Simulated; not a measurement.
# C3H8Cl3NZr: single points with varied inputs

Aim: run C3H8Cl3NZr under a spread of inputs, and see what each costs and gives.

The runs use an electronic-structure code, Gaussian basis; the settings change from run to run.

1 further run of the same task is left out (it didn't finish).

## Step 1: The relaxed structure

The geometry comes from an earlier relaxation with PBE0-D4 in a triple-zeta def2 set; it is a stationary point, not always the lowest conformer. Zr takes a core potential in def2 sets; no spin-orbit term is included.

SMILES `CC[N](C)[Zr]([Cl])([Cl])[Cl]`, 16 atoms, charge 0, spin multiplicity 1.

Atoms are counted from 1 here; the program's logs count them from 0.

Bond lengths: C1–C2 1.520 Å, C1–H9 1.092 Å, C1–H10 1.092 Å, C1–H11 1.092 Å, C2–N3 1.451 Å, C2–H12 1.099 Å, C2–H13 1.093 Å, N3–C4 1.450 Å, N3–Zr5 1.976 Å, C4–H14 1.095 Å, C4–H15 1.097 Å, C4–H16 1.099 Å, Zr5–Cl6 2.354 Å, Zr5–Cl7 2.342 Å, Zr5–Cl8 2.353 Å. Angles: C2–C1–H9 110.7°, C2–C1–H10 110.0°, C2–C1–H11 111.9°, H9–C1–H10 108.3°, H9–C1–H11 108.3°, H10–C1–H11 107.6°, C1–C2–N3 113.7°, C1–C2–H12 109.9°, C1–C2–H13 109.4°, N3–C2–H12 108.7°, N3–C2–H13 108.2°, H12–C2–H13 106.6°, C2–N3–C4 115.6°, C2–N3–Zr5 132.4°, C4–N3–Zr5 112.0°, N3–C4–H14 112.2°, N3–C4–H15 111.0°, N3–C4–H16 110.8° and more.

## Step 2: B97/def2-mTZVPP

File in.yaml:

```yaml
crystal:
  periodic: [false, false, false]
  atoms:
    - {symbol: C, position_ang: [1.890584, -0.940290, 0.099829]}
    - {symbol: C, position_ang: [0.982184, 0.080243, 0.765366]}
    - {symbol: N, position_ang: [-0.320296, 0.198456, 0.137205]}
    - {symbol: C, position_ang: [-1.201217, -0.941445, 0.300444]}
    - {symbol: Zr, position_ang: [-1.171732, 1.648750, -0.899333]}
    - {symbol: Cl, position_ang: [-3.105663, 2.284011, 0.282187]}
    - {symbol: Cl, position_ang: [0.385871, 3.386555, -1.099399]}
    - {symbol: Cl, position_ang: [-1.781335, 0.731252, -2.978745]}
    - {symbol: H, position_ang: [2.052436, -0.686208, -0.949850]}
    - {symbol: H, position_ang: [2.860606, -0.959303, 0.601268]}
    - {symbol: H, position_ang: [1.475082, -1.948579, 0.147585]}
    - {symbol: H, position_ang: [0.841135, -0.178058, 1.824275]}
    - {symbol: H, position_ang: [1.461883, 1.062285, 0.743730]}
    - {symbol: H, position_ang: [-0.810875, -1.839554, -0.188974]}
    - {symbol: H, position_ang: [-1.374287, -1.155110, 1.362092]}
    - {symbol: H, position_ang: [-2.184367, -0.743016, -0.147660]}
basis:
  gaussian: {orbitals: def2-mTZVPP}
hamiltonian: {xc: {name: B97}}
output: {forces: true}
```

Launch:

```console
dft run in.yaml --threads 5 --pin off --events-out ev --progress --plain --max-ram 66560MiB --backend cpu
```

Output, shortened:

```text
Functional definition: B97
  name "B97"
  cite "Becke, J. Chem. Phys. 107, 8554 (1997) doi:10.1063/1.475007"
[...]
      + integral(e_c_pw_opposite_spin*poly(b97_u_opposite, cos0, cos1, cos2))
2240 factors; integrals over basis functions are off by at most 1.2e-3 eV
[...]
mean field -43583.40246836 eV, -1601.6604988209 hartree, gradient 5.8e-5 eV, S^2 0.000000; 0 other end points of the search recorded, 0 dependent functions left out
[...]
reference -43583.40251130 eV, -1601.6605003990 hartree; 48, 48 occupied and 187, 187 virtual orbitals, 2240 factors
Total energy: -43583.40251130 eV, -1601.6605003990 hartree
Atom 0 at     1.890584    -0.940290     0.099829 Å, force     0.202191    -0.191871    -0.103037 eV/Å
Atom 1 at     0.982184     0.080243     0.765366 Å, force     0.128225     0.169062     0.253393 eV/Å
Atom 2 at    -0.320296     0.198456     0.137205 Å, force     0.015100    -0.001966     0.028969 eV/Å
Atom 3 at    -1.201217    -0.941445     0.300444 Å, force    -0.237753    -0.302284     0.048151 eV/Å
Atom 4 at    -1.171732     1.648750    -0.899333 Å, force     0.035939     0.128994    -0.049411 eV/Å
Atom 5 at    -3.105663     2.284011     0.282187 Å, force    -0.413717     0.148963     0.246173 eV/Å
Atom 6 at     0.385871     3.386555    -1.099399 Å, force     0.311975     0.370619    -0.047633 eV/Å
Atom 7 at    -1.781335     0.731252    -2.978745 Å, force    -0.134879    -0.180498    -0.451515 eV/Å
Atom 8 at     2.052436    -0.686208    -0.949850 Å, force     0.024941     0.008716    -0.083025 eV/Å
Atom 9 at     2.860606    -0.959303     0.601268 Å, force     0.083274    -0.006895     0.034024 eV/Å
Atom 10 at     1.475082    -1.948579     0.147585 Å, force    -0.009042    -0.078483    -0.001678 eV/Å
Atom 11 at     0.841135    -0.178058     1.824275 Å, force     0.001999    -0.012587     0.078748 eV/Å
Atom 12 at     1.461883     1.062285     0.743730 Å, force     0.037839     0.060571     0.005035 eV/Å
Atom 13 at    -0.810875    -1.839554    -0.188974 Å, force     0.013741    -0.070850    -0.029942 eV/Å
Atom 14 at    -1.374287    -1.155110     1.362092 Å, force    -0.017225    -0.025057     0.078883 eV/Å
Atom 15 at    -2.184367    -0.743016    -0.147660 Å, force    -0.042607    -0.016433    -0.007134 eV/Å
Dipole moment:     0.418209    -0.593151     0.429703 e Å
```

Wall time 9.5 s (5 threads of AMD EPYC 7R13, shared host); peak memory 1.1 GiB.

Largest force 0.505 eV/Å, dipole 4.05 D.

## Step 3: B2GP-PLYP/x2c-TZVPPall

in.yaml, as its differences from that of step 2:

```diff
@@ -20,4 +20,4 @@
 basis:
-  gaussian: {orbitals: def2-mTZVPP}
-hamiltonian: {xc: {name: B97}}
+  gaussian: {orbitals: x2c-TZVPPall}
+hamiltonian: {xc: {name: B2GP-PLYP}}
 output: {forces: true}
```

Launch:

```console
dft run in.yaml --threads 5 --pin off --events-out ev --progress --plain --max-ram 66560MiB --backend cuda --devices 0, --max-vram 37GiB
```

Output, shortened:

```text
Functional definition: B2GP-PLYP
  name "B2GP-PLYP"
  cite "Karton, Tarnopolsky, Lamère, Schatz & Martin, J. Phys. Chem. A 112, 12868 (2008) doi:10.1021/jp801805p"
  cite "Becke, Phys. Rev. A 38, 3098 (1988) doi:10.1103/PhysRevA.38.3098"
  cite "Lee, Yang & Parr, Phys. Rev. B 37, 785 (1988) doi:10.1103/PhysRevB.37.785"
[...]
2720 factors; integrals over basis functions are off by at most 1.5e-3 eV
[...]
mean field -140291.22847204 eV, -5155.6075535376 hartree, gradient 3.3e-6 eV, S^2 0.000000; 0 other end points of the search recorded, 0 dependent functions left out
33 core orbitals not correlated: weight in the atoms' cores, before any rotation towards them, 1.000 or more for the frozen orbitals, at most 0.000 for the correlated occupied ones
reference -140291.22865658 eV, -5155.6075603193 hartree; 29, 29 occupied and 379, 379 virtual orbitals, 2720 factors
[...]
Atom 6 at     0.385871     3.386555    -1.099399 Å, force     0.099791     0.093258    -0.002258 eV/Å
Atom 7 at    -1.781335     0.731252    -2.978745 Å, force    -0.041364    -0.060644    -0.144407 eV/Å
Atom 8 at     2.052436    -0.686208    -0.949850 Å, force    -0.026674    -0.031563     0.153628 eV/Å
Atom 9 at     2.860606    -0.959303     0.601268 Å, force    -0.134374     0.007386    -0.065486 eV/Å
Atom 10 at     1.475082    -1.948579     0.147585 Å, force     0.056731     0.152353    -0.005167 eV/Å
Atom 11 at     0.841135    -0.178058     1.824275 Å, force     0.013365     0.025119    -0.162463 eV/Å
Atom 12 at     1.461883     1.062285     0.743730 Å, force    -0.074968    -0.154845    -0.008434 eV/Å
Atom 13 at    -0.810875    -1.839554    -0.188974 Å, force    -0.046874     0.148500     0.076924 eV/Å
Atom 14 at    -1.374287    -1.155110     1.362092 Å, force     0.043277     0.044379    -0.153105 eV/Å
Atom 15 at    -2.184367    -0.743016    -0.147660 Å, force     0.155115    -0.016102     0.063790 eV/Å
Dipole moment:     0.407276    -0.581973     0.417502 e Å
```

Wall time 17 s (1 × H100 (card shared with other runs) with 5 threads of AMD EPYC 7R13, shared host); peak host memory 3.1 GiB.

Largest force 0.470 eV/Å, dipole 3.96 D.

## Step 4: SPW92/def2-SVP

This run has atoms shaken by 0.15 Å, a grid of angular degree 23, high accuracy.

File in.yaml:

```yaml
crystal:
  periodic: [false, false, false]
  atoms:
    - {symbol: C, position_ang: [1.947583, -1.024744, 0.182887]}
    - {symbol: C, position_ang: [0.919812, -0.069135, 0.688167]}
    - {symbol: N, position_ang: [-0.406720, 0.252061, 0.359220]}
    - {symbol: C, position_ang: [-1.127321, -0.898768, 0.293728]}
    - {symbol: Zr, position_ang: [-1.191011, 1.600552, -1.225467]}
    - {symbol: Cl, position_ang: [-3.097700, 2.272564, 0.604382]}
    - {symbol: Cl, position_ang: [0.539663, 3.473446, -1.165397]}
    - {symbol: Cl, position_ang: [-1.898297, 0.674738, -2.992515]}
    - {symbol: H, position_ang: [2.056676, -0.787037, -0.968688]}
    - {symbol: H, position_ang: [2.856260, -0.811305, 0.676686]}
    - {symbol: H, position_ang: [1.420769, -1.979629, 0.327788]}
    - {symbol: H, position_ang: [0.638273, -0.073071, 1.708943]}
    - {symbol: H, position_ang: [1.555254, 0.711599, 0.660222]}
    - {symbol: H, position_ang: [-0.605498, -1.937320, -0.454020]}
    - {symbol: H, position_ang: [-1.143534, -1.095133, 1.146668]}
    - {symbol: H, position_ang: [-2.095300, -0.622180, -0.303690]}
basis:
  gaussian: {orbitals: def2-SVP, final_grid: {core_spheres: 8, valence_spheres: 7, degree: 23}}
hamiltonian: {xc: {name: SPW92}}
accuracy: high
output: {forces: true}
```

Launch:

```console
dft run in.yaml --threads 5 --pin off --events-out ev --progress --plain --max-ram 66560MiB --backend cpu
```

Output, shortened:

```text
Functional definition: SPW92
  name "SPW92"
  cite "Dirac, Proc. Camb. Phil. Soc. 26, 376 (1930) doi:10.1017/S0305004100016108"
  cite "Slater, Phys. Rev. 81, 385 (1951) doi:10.1103/PhysRev.81.385"
  cite "Perdew & Wang, Phys. Rev. B 45, 13244 (1992) doi:10.1103/PhysRevB.45.13244"
[...]
4289 factors; integrals over basis functions are off by at most 2.1e-8 eV
[...]
mean field -43398.68781718 eV, -1594.8723605942 hartree, gradient 1.5e-8 eV, S^2 0.000000; 0 other end points of the search recorded, 0 dependent functions left out
[...]
reference -43398.68782401 eV, -1594.8723608454 hartree; 48, 48 occupied and 133, 133 virtual orbitals, 4289 factors
Total energy: -43398.68782401 eV, -1594.8723608454 hartree
Atom 0 at     1.947583    -1.024744     0.182887 Å, force    -3.625085    -0.890850    -3.298932 eV/Å
[...]
Atom 6 at     0.539663     3.473446    -1.165397 Å, force    -1.497165    -1.747596    -0.371556 eV/Å
Atom 7 at    -1.898297     0.674738    -2.992515 Å, force    -1.542496    -2.260397    -4.245952 eV/Å
Atom 8 at     2.056676    -0.787037    -0.968688 Å, force     0.050752    -0.636772     1.591224 eV/Å
Atom 9 at     2.856260    -0.811305     0.676686 Å, force     1.563028    -0.151255     0.970018 eV/Å
Atom 10 at     1.420769    -1.979629     0.327788 Å, force     1.083364    -1.136007    -0.257349 eV/Å
Atom 11 at     0.638273    -0.073071     1.708943 Å, force     1.058788    -1.152128     2.943675 eV/Å
Atom 12 at     1.555254     0.711599     0.660222 Å, force     1.707498     4.718913     0.022867 eV/Å
Atom 13 at    -0.605498    -1.937320    -0.454020 Å, force    -1.244406     2.577748     2.024817 eV/Å
Atom 14 at    -1.143534    -1.095133     1.146668 Å, force    -1.862084    -5.127870    14.846132 eV/Å
Atom 15 at    -2.095300    -0.622180    -0.303690 Å, force     0.397783    -1.051897     1.368784 eV/Å
Dipole moment:     0.395975    -0.711598    -0.378465 e Å
```

It took 6.5 s on 5 threads of AMD EPYC 7R13, shared host; peak memory 0.9 GiB.

Largest force 17.281 eV/Å, dipole 4.31 D.

## Step 5: RPA/def2-mTZVPP

Set apart from the defaults: charge +1, multiplicity 2, a point charge of 0.50 e beside it.

File in.yaml:

```yaml
crystal:
  periodic: [false, false, false]
  atoms:
    - {symbol: C, position_ang: [1.890584, -0.940290, 0.099829]}
    - {symbol: C, position_ang: [0.982184, 0.080243, 0.765366]}
    - {symbol: N, position_ang: [-0.320296, 0.198456, 0.137205]}
    - {symbol: C, position_ang: [-1.201217, -0.941445, 0.300444]}
    - {symbol: Zr, position_ang: [-1.171732, 1.648750, -0.899333]}
    - {symbol: Cl, position_ang: [-3.105663, 2.284011, 0.282187]}
    - {symbol: Cl, position_ang: [0.385871, 3.386555, -1.099399]}
    - {symbol: Cl, position_ang: [-1.781335, 0.731252, -2.978745]}
    - {symbol: H, position_ang: [2.052436, -0.686208, -0.949850]}
    - {symbol: H, position_ang: [2.860606, -0.959303, 0.601268]}
    - {symbol: H, position_ang: [1.475082, -1.948579, 0.147585]}
    - {symbol: H, position_ang: [0.841135, -0.178058, 1.824275]}
    - {symbol: H, position_ang: [1.461883, 1.062285, 0.743730]}
    - {symbol: H, position_ang: [-0.810875, -1.839554, -0.188974]}
    - {symbol: H, position_ang: [-1.374287, -1.155110, 1.362092]}
    - {symbol: H, position_ang: [-2.184367, -0.743016, -0.147660]}
basis:
  gaussian: {orbitals: def2-mTZVPP, point_charges: [{charge: 0.50, position_ang: [6.729, 0.511, 0.245]}]}
total_charge: 1
magnetization: {spin_polarized: true, initial_magnetization: 1}
hamiltonian: {xc: {name: HSE06}}
correlation: {method: rpa}
```

Launched as before.

Output, shortened:

```text
Functional definition: HSE06
  name "HSE06"
  cite "Heyd, Scuseria & Ernzerhof, J. Chem. Phys. 118, 8207 (2003) doi:10.1063/1.1564060"
  cite "Krukau, Vydrov, Izmaylov & Scuseria, J. Chem. Phys. 125, 224106 (2006) doi:10.1063/1.2404663"
  cite "Heyd & Scuseria, J. Chem. Phys. 120, 7274 (2004) doi:10.1063/1.1668634"
  cite "Ernzerhof & Perdew, J. Chem. Phys. 109, 3313 (1998) doi:10.1063/1.476928"
  cite "Perdew, Burke & Ernzerhof, Phys. Rev. Lett. 77, 3865 (1996) doi:10.1103/PhysRevLett.77.3865"
  parent pbe
[...]
  # The whole range is PBE's own exchange, as in plane waves. The composition of these papers is wPBEh.
[...]
2240 factors; integrals over basis functions are off by at most 1.2e-3 eV
142 factors; integrals over basis functions are off by at most 8.6e-7 eV
[...]
mean field -43560.75019894 eV, -1600.8280432741 hartree, gradient 8.3e-6 eV, S^2 0.757207; 3 other end points of the search recorded, 0 dependent functions left out
19 core orbitals not correlated: weight in the atoms' cores, before any rotation towards them, 1.000 or more for the frozen orbitals, at most 0.000 for the correlated occupied ones
reference -43475.60502268 eV, -1597.6990157601 hartree; 29, 28 occupied and 187, 188 virtual orbitals, 2240 factors
Total energy: -43529.94045171 eV, -1599.6958059469 hartree
```

Run time: 29 s. Hardware: 5 threads of AMD EPYC 7R13, shared host; peak memory 1.6 GiB.

⟨S²⟩ 0.757.

## Step 6: B3LYP/STO-3G

Set apart from the defaults: atoms shaken by 0.08 Å, relativity set to none.

File in.yaml:

```yaml
crystal:
  periodic: [false, false, false]
  atoms:
    - {symbol: C, position_ang: [1.916775, -1.014022, 0.165730]}
    - {symbol: C, position_ang: [0.869787, 0.076820, 0.884660]}
    - {symbol: N, position_ang: [-0.334089, 0.203881, 0.164866]}
    - {symbol: C, position_ang: [-1.232904, -0.858081, 0.469077]}
    - {symbol: Zr, position_ang: [-1.210555, 1.577709, -0.876113]}
    - {symbol: Cl, position_ang: [-3.091025, 2.287075, 0.358398]}
    - {symbol: Cl, position_ang: [0.221146, 3.402586, -1.029605]}
    - {symbol: Cl, position_ang: [-1.717575, 0.826580, -2.958912]}
    - {symbol: H, position_ang: [2.071565, -0.601424, -0.798713]}
    - {symbol: H, position_ang: [2.865416, -0.945588, 0.672746]}
    - {symbol: H, position_ang: [1.432482, -1.815299, 0.242856]}
    - {symbol: H, position_ang: [0.982092, -0.187017, 1.920564]}
    - {symbol: H, position_ang: [1.580050, 1.176144, 0.833521]}
    - {symbol: H, position_ang: [-0.916850, -1.893220, -0.271605]}
    - {symbol: H, position_ang: [-1.446297, -1.055111, 1.200931]}
    - {symbol: H, position_ang: [-2.119399, -0.800463, -0.121565]}
basis:
  gaussian: {orbitals: STO-3G}
hamiltonian: {xc: {name: B3LYP}, pseudopotentials: {relativity: none}}
```

The command is unchanged.

Output, shortened:

```text
Functional definition: B3LYP
  name "B3LYP"
  cite "Stephens, Devlin, Chabalowski & Frisch, J. Phys. Chem. 98, 11623 (1994) doi:10.1021/j100096a001"
  cite "Becke, Phys. Rev. A 38, 3098 (1988) doi:10.1103/PhysRevA.38.3098"
  cite "Lee, Yang & Parr, Phys. Rev. B 37, 785 (1988) doi:10.1103/PhysRevB.37.785"
  cite "Vosko, Wilk & Nusair, Can. J. Phys. 58, 1200 (1980) doi:10.1139/p80-159"
[...]
1026 factors; integrals over basis functions are off by at most 4.3e-5 eV
[...]
mean field -137208.54137454 eV, -5042.3208922246 hartree, gradient 5.5e-5 eV, S^2 0.000000; 0 other end points of the search recorded, 0 dependent functions left out
reference -137208.54164244 eV, -5042.3209020697 hartree; 62, 62 occupied and 20, 20 virtual orbitals, 1026 factors
Total energy: -137208.54164244 eV, -5042.3209020697 hartree
```

It took 1.5 s on 5 threads of AMD EPYC 7R13, shared host; peak memory 0.29 GiB.

## Step 7: B2PLYP/def2-TZVPD

Options: atoms shaken by 0.03 Å.

File in.yaml:

```yaml
crystal:
  periodic: [false, false, false]
  atoms:
    - {symbol: C, position_ang: [1.886106, -0.864355, 0.099716]}
    - {symbol: C, position_ang: [1.024444, 0.073591, 0.764126]}
    - {symbol: N, position_ang: [-0.320134, 0.222057, 0.113791]}
    - {symbol: C, position_ang: [-1.153373, -0.950126, 0.297240]}
    - {symbol: Zr, position_ang: [-1.156728, 1.647207, -0.873293]}
    - {symbol: Cl, position_ang: [-3.055275, 2.259055, 0.288726]}
    - {symbol: Cl, position_ang: [0.398120, 3.330182, -1.081052]}
    - {symbol: Cl, position_ang: [-1.777280, 0.749497, -2.986376]}
    - {symbol: H, position_ang: [2.096814, -0.692870, -0.925333]}
    - {symbol: H, position_ang: [2.809500, -1.000455, 0.605483]}
    - {symbol: H, position_ang: [1.477185, -1.979633, 0.169558]}
    - {symbol: H, position_ang: [0.803555, -0.168203, 1.823635]}
    - {symbol: H, position_ang: [1.453081, 1.062336, 0.687281]}
    - {symbol: H, position_ang: [-0.782303, -1.800745, -0.194477]}
    - {symbol: H, position_ang: [-1.375234, -1.204476, 1.344104]}
    - {symbol: H, position_ang: [-2.173534, -0.684707, -0.125083]}
basis:
  gaussian: {orbitals: def2-TZVPD}
hamiltonian: {xc: {name: B2PLYP}}
```

Launch:

```console
dft run in.yaml --threads 5 --pin off --events-out ev --progress --plain --max-ram 66560MiB --backend cuda --devices 0, --max-vram 37GiB
```

Output, shortened:

```text
Functional definition: B2PLYP
  name "B2PLYP"
  cite "Grimme, J. Chem. Phys. 124, 034108 (2006) doi:10.1063/1.2148954"
  cite "Becke, Phys. Rev. A 38, 3098 (1988) doi:10.1103/PhysRevA.38.3098"
  cite "Lee, Yang & Parr, Phys. Rev. B 37, 785 (1988) doi:10.1103/PhysRevB.37.785"
[...]
2726 factors; integrals over basis functions are off by at most 9.0e-4 eV
[...]
mean field -43558.30588436 eV, -1600.7382163701 hartree, gradient 3.2e-6 eV, S^2 0.000000; 0 other end points of the search recorded, 0 dependent functions left out
19 core orbitals not correlated: weight in the atoms' cores, before any rotation towards them, 1.000 or more for the frozen orbitals, at most 0.000 for the correlated occupied ones
reference -43558.30614369 eV, -1600.7382259002 hartree; 29, 29 occupied and 350, 350 virtual orbitals, 2726 factors
second order -53.50973045 eV of doubles, -0.00000000 eV of singles
Total energy: -43572.75377091 eV, -1601.2691664076 hartree
```

Run time: 13 s. Hardware: 1 × H100 (card shared with other runs) with 5 threads of AMD EPYC 7R13, shared host; peak host memory 2.2 GiB.

## Step 8: PBE/ANO-RCC-VTZP

This run has D3(BJ) dispersion.

File in.yaml:

```yaml
crystal:
  periodic: [false, false, false]
  atoms:
    - {symbol: C, position_ang: [1.890584, -0.940290, 0.099829]}
    - {symbol: C, position_ang: [0.982184, 0.080243, 0.765366]}
    - {symbol: N, position_ang: [-0.320296, 0.198456, 0.137205]}
    - {symbol: C, position_ang: [-1.201217, -0.941445, 0.300444]}
    - {symbol: Zr, position_ang: [-1.171732, 1.648750, -0.899333]}
    - {symbol: Cl, position_ang: [-3.105663, 2.284011, 0.282187]}
    - {symbol: Cl, position_ang: [0.385871, 3.386555, -1.099399]}
    - {symbol: Cl, position_ang: [-1.781335, 0.731252, -2.978745]}
    - {symbol: H, position_ang: [2.052436, -0.686208, -0.949850]}
    - {symbol: H, position_ang: [2.860606, -0.959303, 0.601268]}
    - {symbol: H, position_ang: [1.475082, -1.948579, 0.147585]}
    - {symbol: H, position_ang: [0.841135, -0.178058, 1.824275]}
    - {symbol: H, position_ang: [1.461883, 1.062285, 0.743730]}
    - {symbol: H, position_ang: [-0.810875, -1.839554, -0.188974]}
    - {symbol: H, position_ang: [-1.374287, -1.155110, 1.362092]}
    - {symbol: H, position_ang: [-2.184367, -0.743016, -0.147660]}
basis:
  gaussian: {orbitals: ANO-RCC-VTZP}
hamiltonian: {xc: {name: PBE}, dispersion: d3bj}
output: {forces: true}
```

The command is unchanged.

Output, shortened:

```text
Functional definition: PBE
  name "PBE"
  cite "Perdew, Burke & Ernzerhof, Phys. Rev. Lett. 77, 3865 (1996) doi:10.1103/PhysRevLett.77.3865"
  parent pbe
[...]
2890 factors; their error is unknown
[...]
mean field -140313.77229385 eV, -5156.4360237082 hartree, gradient 4.3e-5 eV, S^2 0.000000; 0 other end points of the search recorded, 0 dependent functions left out
[...]
reference -140313.77237839 eV, -5156.4360268149 hartree; 62, 62 occupied and 340, 340 virtual orbitals, 2890 factors
Total energy: -140314.29656283 eV, -5156.4552902379 hartree
Relativity: scalar
Atom 0 at     1.890584    -0.940290     0.099829 Å, force     0.045110    -0.042583    -0.020698 eV/Å
Atom 1 at     0.982184     0.080243     0.765366 Å, force     0.101049     0.024769     0.053392 eV/Å
Atom 2 at    -0.320296     0.198456     0.137205 Å, force     0.037512     0.026944     0.022143 eV/Å
[...]
Atom 6 at     0.385871     3.386555    -1.099399 Å, force     0.115549     0.126349    -0.013023 eV/Å
Atom 7 at    -1.781335     0.731252    -2.978745 Å, force    -0.045237    -0.075114    -0.152788 eV/Å
Atom 8 at     2.052436    -0.686208    -0.949850 Å, force     0.031160     0.045299    -0.192527 eV/Å
Atom 9 at     2.860606    -0.959303     0.601268 Å, force     0.182529    -0.009639     0.088892 eV/Å
Atom 10 at     1.475082    -1.948579     0.147585 Å, force    -0.072690    -0.190608     0.006303 eV/Å
Atom 11 at     0.841135    -0.178058     1.824275 Å, force    -0.029132    -0.050350     0.213465 eV/Å
Atom 12 at     1.461883     1.062285     0.743730 Å, force     0.080505     0.191220    -0.004999 eV/Å
Atom 13 at    -0.810875    -1.839554    -0.188974 Å, force     0.074980    -0.183645    -0.093412 eV/Å
Atom 14 at    -1.374287    -1.155110     1.362092 Å, force    -0.033507    -0.046183     0.213181 eV/Å
Atom 15 at    -2.184367    -0.743016    -0.147660 Å, force    -0.169422     0.035777    -0.080483 eV/Å
Dipole moment:     0.409154    -0.570640     0.408781 e Å
```

Run time: 13 s. Hardware: 1 × H100 (card shared with other runs) with 5 threads of AMD EPYC 7R13, shared host; peak host memory 1.3 GiB.

Largest force 0.252 eV/Å, dipole 3.90 D.

(Part 1 of 2 ends here.)
